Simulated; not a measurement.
# NbC: stress in a strained cell

Aim: deform NbC (equal xy, yz and zx engineering shear strains of -2 %) and compute stress, forces and field gradients with LAPW, PAW and all-electron datasets made for the crystal.

Method: DFT PBE, scalar-relativistic.

## Step 1: The system as given

Symmetry: Fm-3m, No. 225, cubic system. Conventional cell: a = 4.400 Å, b = 4.400 Å, c = 4.400 Å, α = 90.00°, β = 90.00°, γ = 90.00°. Nb (site symmetry m-3m) is surrounded by 6 C at 2.20 Å. C (site symmetry m-3m) has 6 Nb at 2.20 Å as nearest neighbours.

Structure file:

```cif
data_structure
_symmetry_space_group_name_H-M 'P 1'
_symmetry_Int_Tables_number 1
_cell_length_a 3.1113
_cell_length_b 3.1113
_cell_length_c 3.1113
_cell_angle_alpha 60.000
_cell_angle_beta 60.000
_cell_angle_gamma 60.000
_cell_volume 21.30
loop_
_atom_site_label
_atom_site_type_symbol
_atom_site_fract_x
_atom_site_fract_y
_atom_site_fract_z
_atom_site_occupancy
Nb1 Nb 0.00000 0.00000 0.00000 1
C1 C 0.50000 0.50000 0.50000 1
```

Atoms are numbered in the order of the input: Nb1, C2.

## Step 2: After the deformation

Space group Fm-3m before, R-3m after.

## Step 3: LAPW, all electrons

input.yaml reads:

```yaml
crystal:
  lattice:
    - [-0.044, 2.178, 2.178]
    - [2.178, -0.044, 2.178]
    - [2.178, 2.178, -0.044]
  atoms:
    - { symbol: Nb, position: [0.0, 0.0, 0.0] }
    - { symbol: C, position: [0.5, 0.5, 0.5] }
kpoints:
  mp_grid: { grid: [14, 14, 14] }
  band_path:
    path:
      - [0.0, 0.0, 0.0]
      - [0.5, 0.5, 0.5]
      - [0.2551801333, 0.5, 0.7448198667]
      - [-0.2551801333, 0.2551801333, 0.5]
      - [0.0, 0.0, 0.5]
      - [0.0, 0.0, 0.0]
      - [-0.3775900666, 0.0, 0.3775900666]
      - [0.0, 0.3775900666, 0.6224099334]
      - [0.0, 0.5, 0.5]
    npoints: 5
scf:
  occupations: { method: fermi_dirac, width: 0.08 }
hamiltonian:
  xc: pbe
  pseudopotentials: { kind: all_electron, lapw: { basis_error: 0.00025 } }
output:
  forces: true
  stress: true
  eigenvalues: true
```

On the command line:

```bash
$ dft run input.yaml --threads 1 --pin off --max-ram 3072MiB --backend cpu --events-out ev --progress --plain --runs-dir out
```

What it wrote:

```text
LAPW: plane waves up to 9.519 Å⁻¹, error target 2.5e-4 eV per atom; small_component_spin mean_spin; C in spheres of 0.974 Å, 6 of its electrons in bands, Dirac shells []; Nb in spheres of 1.226 Å, 31 of its electrons in bands, Dirac shells []
Engine: dft
Pseudopotentials: kind: all_electron
Pseudopotential: Nb, LAPW, valence charge 31, Koelling and Harmon's equation, gaussian nucleus
Pseudopotential: C, LAPW, valence charge 6, Koelling and Harmon's equation, gaussian nucleus
Functional definition: PBE
  parameter kappa = 0.804
  parameter beta = 0.06672455060314922
  exchange = pbe_x(kappa = kappa, mu = beta*pi^2/3)
  correlation = pbe_c(beta = beta)
Crystal: 2 atoms, lattice volume = 21.290 Å³
Basis set: ecut = 345.194157021205 eV, 319 PW (Γ), exchange–correlation at level 2
Bands: 23, of which v1, the nominal top of the filled ones, is band 19 counted from 1 (18 counted from 0)
Symmetry: 12 space group operations
Space group: R-3m (ITA 166), of the structure as read, at distance tolerance 2.8e-5 Å
k-points: 288 of 2744
Non-local potential: Nb, projectors of the file, none
Non-local potential: C, projectors of the file, none
Initial density: superposition of atomic densities (chi_scale 0.1, normalization cell, long waves kept (reshape's long-wave potential 0.00 eV rms))
Initial wavefunctions: plane waves of lowest kinetic energy (no species holds an atomic orbital)
Functional: x = pbe(κ = 0.804, μ = 0.2195149727645171), c = pbe(β = 0.06672455060314922)
iter 1 solved again at ethr=2.49e-2 eV; its pass at ethr=1.00e-1 eV (dr2=9.22e0 eV) is discarded
SCF iter   1: F=—  HF=-104987.274351 eV  |F-HF|=—  |Δ(HF+E_count)|=         —  Δρ=1.85e-1  dr2=9.22e0  ethr=2.49e-2  ⟨swp⟩=2.0  Hψ=42254  notcnv=0
preconditioner: auto → Kerker (q_TF=auto, 2.992 Å⁻¹)  [metal: Δε(μ)=0.013 eV  Ē_g=20.464 eV  σ=0.080 eV  W_gap=0.04  n_scr=14 (ndim 8)  ℏωp=31.2 eV  f_vac=0.000  D(μ)=0.62/eV (n_scr^D=0)]
iter 2 solved again at ethr=5.91e-4 eV; its pass at ethr=2.49e-2 eV (dr2=2.19e-1 eV) is discarded
SCF iter   2: F=—  HF=-104983.604017 eV  |F-HF|=—  |Δ(HF+E_count)|=    3.67e0  Δρ=3.21e-2  dr2=2.19e-1  ethr=5.91e-4  ⟨swp⟩=2.0  Hψ=73385  notcnv=0
automatic band count: the SCF goes on with 27 bands, as 23 were too few: the levels above may hold too much charge
SCF iter   3: F=—  HF=-104983.622834 eV  |F-HF|=—  |Δ(HF+E_count)|=         —  Δρ=3.65e-2  dr2=3.87e-1  ethr=5.91e-4  ⟨swp⟩=2.0  Hψ=23652  notcnv=0
the basis was enlarged: its passes take 245.8 KiB over the memory plan, 1 of 1 planned eigensolver slots
SCF iter   4: F=—  HF=-104983.601219 eV  |F-HF|=—  |Δ(HF+E_count)|=   2.16e-2  Δρ=5.83e-3  dr2=3.93e-3  ethr=5.91e-4  ⟨swp⟩=2.0  Hψ=21997  notcnv=0
SCF iter   5: F=—  HF=-104983.594894 eV  |F-HF|=—  |Δ(HF+E_count)|=   6.33e-3  Δρ=2.56e-3  dr2=1.17e-3  ethr=1.06e-5  ⟨swp⟩=2.0  Hψ=21567  notcnv=0
SCF iter   6: F=—  HF=-104983.594809 eV  |F-HF|=—  |Δ(HF+E_count)|=   8.49e-5  Δρ=1.14e-3  dr2=3.48e-4  ethr=3.16e-6  ⟨swp⟩=2.0  Hψ=21566  notcnv=0
SCF iter   7: F=—  HF=-104983.594745 eV  |F-HF|=—  |Δ(HF+E_count)|=   6.41e-5  Δρ=3.39e-4  dr2=2.21e-5  ethr=9.42e-7  ⟨swp⟩=2.0  Hψ=21560  notcnv=0
SCF iter   8: F=—  HF=-104983.594738 eV  |F-HF|=—  |Δ(HF+E_count)|=   7.62e-6  Δρ=6.78e-5  dr2=1.02e-6  ethr=5.98e-8  ⟨swp⟩=2.0  Hψ=21560  notcnv=0
SCF iter   9: F=—  HF=-104983.594737 eV  |F-HF|=—  |Δ(HF+E_count)|=   1.78e-7  Δρ=3.16e-5  dr2=2.56e-7  ethr=2.75e-9  ⟨swp⟩=2.0  Hψ=21560  notcnv=0
SCF iter  10: F=-104983.594737 eV  HF=-104983.594737 eV  |F-HF|=1.46e-11  |Δ(HF+E_count)|=   5.65e-8  Δρ=4.06e-6  dr2=3.03e-9  ethr=6.91e-10  ⟨swp⟩=2.0  Hψ=21560  notcnv=0
SCF 1 converged in 10 iterations: F = -104983.594737 eV  dr2 = 3.03e-9
NSCF: frozen V_eff on 41 k-points
SCF converged after 10 iterations
Free energy (F): -104983.594737 eV
Harris-Foulkes:  -104983.594737 eV  (|F-HF|=1.46e-11)
Internal energy: -104983.580774 eV  (E = F + TS)
E sigma→0 (E₀):  -104983.587755 eV
Entropy (-TS):   -0.013964 eV (-6.982 meV/atom)
Fermi energy:    21.750933 eV
--- Per-component energies (eV) ---
  E_band       = -4948.973443
  E_kinetic    = 108582.398433
  E_xc         = -3389.038233
  E_electrostatic = -210176.940973  (all electrons and nuclei)
  E_smearing   = -0.013964  (= −TS)
  E_closure    = 0.000000  (closes the sum)
  E_atoms      = -104963.180947  (free atoms, spherical and without spin; not in F)
  Σ components = -104983.594737   (vs F -104983.594737, Δ=0.00e0)
  Basis errors (estimates in eV, not in F): energy 8.9e-5 per atom: plane waves 8.0e-5 (4.6e-5 summed), levels above the bands 1.8e-94, relativity 1.8e-8, radial functions 8.7e-6, core shells 2.3e-13; eigenvalues (radial functions only) 5.0e-6; not estimated: angular momenta, meshes, grids; target (lapw.basis_error) 2.5e-4; muffin-tin radii C 0.974 Å, Nb 1.226 Å
--- Forces (eV/Å), atoms counted from 1 ---
  atom   1  Nb    -0.00000000    -0.00000000     0.00000000
  atom   2  C      0.00000000     0.00000000     0.00000000
  max |Σ_I F_I| component: 4.21e-30 eV/Å
--- Stress (GPa, compression-positive) ---
       19.610930       3.630423       3.630423
        3.630423      19.610930       3.630423
        3.630423       3.630423      19.610930
  P = ⅓ Tr σ = 19.6109 GPa (196.109 kbar)
--- Band table (eV; the first three rows and the last of 288) ---
  k-point 0: bands = ["-414.1652", "-322.0495", "-322.0471", "-322.0471", "-243.9501", "-171.6381", "-171.6360", "-171.6360", "-171.6339", "-171.6339", "-33.9358", "-9.6316", "-9.6316", "-9.5821", "8.0293", "20.1701", "20.1701", "20.6011", "21.3737", "21.3737", "21.5871", "22.1234", "22.1234", "29.9290", "31.6776", "44.6148", "44.6148"]
  k-point 1: bands = ["-414.1652", "-322.0495", "-322.0471", "-322.0471", "-243.9501", "-171.6381", "-171.6360", "-171.6360", "-171.6339", "-171.6339", "-33.9295", "-9.6805", "-9.6353", "-9.5908", "8.1671", "19.6192", "19.8983", "20.2491", "20.8005", "20.9721", "21.7558", "23.2368", "23.2931", "30.1571", "32.0006", "43.5163", "43.9017"]
  k-point 2: bands = ["-414.1652", "-322.0495", "-322.0471", "-322.0471", "-243.9501", "-171.6381", "-171.6360", "-171.6360", "-171.6339", "-171.6339", "-33.9119", "-9.8233", "-9.6459", "-9.6071", "8.5630", "18.5586", "18.9474", "19.2345", "20.9700", "21.2240", "22.2304", "24.8045", "24.8344", "30.7155", "32.8671", "41.6527", "42.1774"]
  k-point 287: bands = ["-414.1652", "-322.0495", "-322.0471", "-322.0471", "-243.9501", "-171.6381", "-171.6360", "-171.6360", "-171.6339", "-171.6339", "-33.7870", "-10.6339", "-9.7446", "-9.7446", "12.0696", "13.8511", "16.1433", "16.1433", "24.1719", "24.1719", "25.7106", "27.4736", "31.3527", "31.3527", "34.3021", "34.3021", "38.1684"]
```

Run time: 70 s. Hardware: 1 thread of Intel Xeon Platinum 8375C at 2.90GHz (Ice Lake), shared host; peak memory 1 GiB.

In short: pressure 19.61 GPa; no gap.

## Step 4: PAW on the default files

input.yaml reads:

```yaml
crystal:
  lattice:
    - [-0.044, 2.178, 2.178]
    - [2.178, -0.044, 2.178]
    - [2.178, 2.178, -0.044]
  atoms:
    - { symbol: Nb, position: [0.0, 0.0, 0.0] }
    - { symbol: C, position: [0.5, 0.5, 0.5] }
kpoints:
  mp_grid: { grid: [14, 14, 14] }
scf:
  occupations: { method: fermi_dirac, width: 0.08 }
hamiltonian:
  xc: pbe
  pseudopotentials: { kind: paw }
output:
  forces: true
  stress: true
  eigenvalues: true
  efg: { contact_densities: true }
```

On the command line:

```bash
$ dft run input.yaml --threads 1 --pin off --max-ram 3072MiB --backend cpu --events-out ev --progress --plain --runs-dir out
```

What it wrote:

```text
Nb: output.efg is read without spin–orbit coupling, which moves field gradients at and beside such atoms by some per cent and up to a factor of two; PAW files take it under magnetization.noncollinear and magnetization.spin_orbit
Engine: dft
Pseudopotentials: kind: paw
Pseudopotential: Nb, paw, valence charge 13, recommended cutoff 420 eV (normal)
Pseudopotential: C, paw, valence charge 4, recommended cutoff 420 eV (normal)
Functional definition: PBE
  parameter kappa = 0.804
  parameter beta = 0.06672455060314922
  exchange = pbe_x(kappa = kappa, mu = beta*pi^2/3)
  correlation = pbe_c(beta = beta)
Crystal: 2 atoms, lattice volume = 21.290 Å³
Basis set: ecut = 420 eV, 411 PW (Γ), exchange–correlation on 48×48×48 points (8 copies of the dense FFT grid, shifted against one another)
Bands: 13, of which v1, the nominal top of the filled ones, is band 9 counted from 1 (8 counted from 0)
Symmetry: 12 space group operations
Space group: R-3m (ITA 166), of the structure as read, at distance tolerance 2.8e-5 Å
k-points: 288 of 2744
Non-local potential: Nb, projectors of the file, l = 0: 3, l = 1: 2, l = 2: 2, l = 3: 1
Non-local potential: C, projectors of the file, l = 0: 2, l = 1: 2, l = 2: 1
PAW form: soft (Blöchl's): semilocal exchange-correlation on the pseudo side does not see the compensation charge
PAW one-centre angular grid: Nb, 590 points (default); XC on 64 Gauss nodes
PAW one-centre angular grid: C, 110 points (default); XC on 64 Gauss nodes
Initial density: superposition of atomic densities (neutral atoms: chi_scale 0, normalization atom), corrected by the library's trained network
Initial wavefunctions: pseudopotential atomic-orbital guess
Functional: x = pbe(κ = 0.804, μ = 0.2195149727645171), c = pbe(β = 0.06672455060314922)
SCF iter   1: F=—  HF=-4804.235842 eV  |F-HF|=—  |Δ(HF+E_count)|=         —  Δρ=3.22e-3  dr2=2.44e-3  ethr=1.77e-3  ⟨swp⟩=5.1  Hψ=44502  notcnv=0  defer=47
automatic band count: the SCF goes on with 17 bands, as 13 were too few: the levels above may hold too much charge
preconditioner: auto → none  [metal: Δε(μ)=0.016 eV  Ē_g=14.498 eV  σ=0.080 eV  W_gap=0.05  n_scr=8 (ndim 8)  ℏωp=24.1 eV  f_vac=0.000  D(μ)=0.65/eV (n_scr^D=0)  sad-step TF]
SCF iter   2: F=—  HF=-4804.235563 eV  |F-HF|=—  |Δ(HF+E_count)|=   2.78e-4  Δρ=2.36e-3  dr2=1.44e-3  ethr=1.43e-5  ⟨swp⟩=1.3  Hψ=7510  notcnv=0  defer=61
SCF iter   3: F=—  HF=-4804.235328 eV  |F-HF|=—  |Δ(HF+E_count)|=   2.35e-4  Δρ=3.73e-4  dr2=3.72e-5  ethr=8.45e-6  ⟨swp⟩=1.4  Hψ=4447  notcnv=0  defer=61
SCF iter   4: F=—  HF=-4804.235318 eV  |F-HF|=—  |Δ(HF+E_count)|=   9.78e-6  Δρ=6.66e-5  dr2=5.57e-7  ethr=2.19e-7  ⟨swp⟩=2.3  Hψ=5883  notcnv=0  defer=61
iter 5 did not close the SCF: its close was put off for the readings that it lacked (scf_convergence_deferred on its scf_iter line)
SCF iter   5: F=-4804.235318 eV  HF=-4804.235318 eV  |F-HF|=9.68e-9  |Δ(HF+E_count)|=   6.31e-8  Δρ=1.83e-5  dr2=4.73e-8  ethr=3.28e-9  ⟨swp⟩=2.5  Hψ=6329  notcnv=0  defer=61
SCF iter   6: F=-4804.235318 eV  HF=-4804.235318 eV  |F-HF|=3.37e-11  |Δ(HF+E_count)|=   1.17e-8  Δρ=1.02e-6  dr2=1.41e-10  ethr=2.78e-10  ⟨swp⟩=5.2  Hψ=19070  notcnv=0
SCF 1 converged in 6 iterations: F = -4804.235318 eV  dr2 = 1.41e-10
SCF converged after 6 iterations
Free energy (F): -4804.235318 eV
Harris-Foulkes:  -4804.235318 eV  (|F-HF|=3.37e-11)
Internal energy: -4804.221347 eV  (E = F + TS)
E sigma→0 (E₀):  -4804.228333 eV
Entropy (-TS):   -0.013972 eV (-6.986 meV/atom)
Fermi energy:    19.846350 eV
--- Per-component energies (eV) ---
  E_band       = -16.475739
  E_kinetic    = 488.828558
  E_local      = -670.963770  (includes V_loc(G=0)·N_el)
  E_nonlocal   = 144.167401
  E_hartree    = 205.422403
  E_xc         = -226.526953
  E_vxc        = -276.467202  (∫ρ·V_xc dr)
  E_paw        = -3171.619121  (= ΣΔE_a)
  E_vpaw       = -112.885573  (= ΣTr[D̂ρ^β])
  E_aug_tail   = 0.000013  (compensation charges beyond the density's cutoff)
  E_ewald      = -1573.529877
  E_smearing   = -0.013972  (= −TS)
  E_closure    = 0.000000  (closes the sum)
  Σ components = -4804.235318   (vs F -4804.235318, Δ=0.00e0)
--- Forces (eV/Å), atoms counted from 1 ---
  atom   1  Nb     0.00000000     0.00000000     0.00000000
  atom   2  C     -0.00000000    -0.00000000    -0.00000000
  max |Σ_I F_I| component: 2.63e-30 eV/Å
--- Stress (GPa, compression-positive) ---
       19.647803       3.628335       3.628335
        3.628335      19.647803       3.628335
        3.628335       3.628335      19.647803
  P = ⅓ Tr σ = 19.6478 GPa (196.478 kbar)
--- PAW observables at the nuclei: V_zz in 10²¹ V/m², potentials from the cell's mean, atoms counted from 1 ---
  atom   1  Nb V_zz =    -0.294111   η = 0.0000   by run symmetry: allowed
            electrostatic potential = -6145.667086 V   contact ρ = 540910.650880 e/Å³
  atom   2  C  V_zz =    -0.029010   η = 0.0000   by run symmetry: allowed
            electrostatic potential = -427.773312 V   contact ρ = 869.320148 e/Å³
--- Band table (eV; the first three rows and the last of 288) ---
  k-point 0: bands = ["-35.8385", "-11.5368", "-11.5368", "-11.4874", "6.1237", "18.2662", "18.2662", "18.6969", "19.4704", "19.4704", "19.6830", "20.2209", "20.2209", "28.0081", "29.7689", "42.7061", "42.7061"]
  k-point 1: bands = ["-35.8322", "-11.5858", "-11.5406", "-11.4960", "6.2616", "17.7151", "17.9945", "18.3450", "18.8970", "19.0683", "19.8522", "21.3339", "21.3901", "28.2366", "30.0917", "41.6065", "41.9932"]
  k-point 2: bands = ["-35.8145", "-11.7285", "-11.5511", "-11.5122", "6.6577", "16.6543", "17.0432", "17.3301", "19.0660", "19.3198", "20.3265", "22.9011", "22.9309", "28.7961", "30.9578", "39.7415", "40.2690"]
  k-point 287: bands = ["-35.6895", "-12.5388", "-11.6493", "-11.6493", "10.1662", "11.9458", "14.2369", "14.2369", "22.2642", "22.2642", "23.8023", "25.5712", "29.4450", "29.4450", "32.4015", "32.4015", "36.2568"]
```

Wall time 7.3 s (1 thread of Intel Xeon Platinum 8375C at 2.90GHz (Ice Lake), shared host); peak memory 0.44 GiB.

Result: pressure 19.65 GPa; no gap; Vzz Nb1 -0.29 (η = 0.00), C2 -0.03 (η = 0.00) (10²¹ V/m²).

(Continued in part 2 of 2.)
